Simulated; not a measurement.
The system is Mg2Ti.

```
CELL_PARAMETERS angstrom
5.06299 0.00000 0.00000
0.00000 1.50475 8.11067
0.00000 -1.50475 8.11067
ATOMIC_POSITIONS crystal
Ti 0.50000 0.12388 0.12388
Ti 0.50000 0.76504 0.76504
Mg 0.50000 0.44255 0.44255
Mg 0.00000 0.66829 0.66829
Mg 0.00000 0.32876 0.32876
Mg 0.00000 0.00481 0.00481
```

The cell comes from a database or a generator and needn't be the stable form of this composition.

| Quantity | Value |
| --- | --- |
| Program | unnamed code |
| Task | single point |
| Functional | PBE |
| Potentials or basis | built-in PAW |
| Cutoff | 420 eV (not typed: the program's choice for these potentials) |
| k mesh | 5 × 9 × 9 |
| Occupations | fermi-dirac, width 0.05 eV |
| Spin | no spin polarisation |

On this cell: pressure 0.1 GPa; largest force 0.065 eV/Å; band gap on the k mesh none (metal or under the smearing width).

The same run follows on a disturbed copy (atoms moved at random, drawn with an rms of 0.05 Å):

```
Ti Mg
1.0
     5.06299    0.00000    0.00000
     0.00000    1.50475    8.11067
     0.00000   -1.50475    8.11067
Ti Mg
2 4
Direct
  0.49623 0.12675 0.12092
  0.50649 0.76954 0.76475
  0.50045 0.43385 0.45076
  0.99709 0.67389 0.65396
  0.99309 0.32833 0.32646
  0.99853 0.99986 0.01156
```

**Question.** What does the disturbed cell give?

**Answer.** The energy (extrapolated to zero smearing) moves by +5.5 meV/atom; pressure 0.0 GPa; largest force 0.423 eV/Å; band gap on the k mesh none (metal or under the smearing width).

Forces in eV/Å, atoms in the order of the input:
```
Ti   0.085  0.033  0.053
Ti  -0.308 -0.029 -0.289
Mg  -0.055  0.029 -0.024
Mg   0.052 -0.072  0.381
Mg   0.211  0.019  0.003
Mg   0.015  0.021 -0.124
```

Stress tensor (GPa, compression positive):
```
 0.34  0.01 -0.13
 0.01  0.42 -0.05
-0.13 -0.05 -0.65
```

Timing: of two timed runs behind this (PBE single point; inputs of 6 atoms), the shorter took 36 s of wall time and the longer 60 s, on 2 threads of Intel Xeon at 2.5 GHz (Skylake/Cascade Lake). Launch command: `dft run input.yaml --threads 2 --pin off --max-ram 5120MiB --backend cpu --events-out ev --progress --plain --runs-dir out`. The hosts were shared, so the times are rough. The program was a development build.
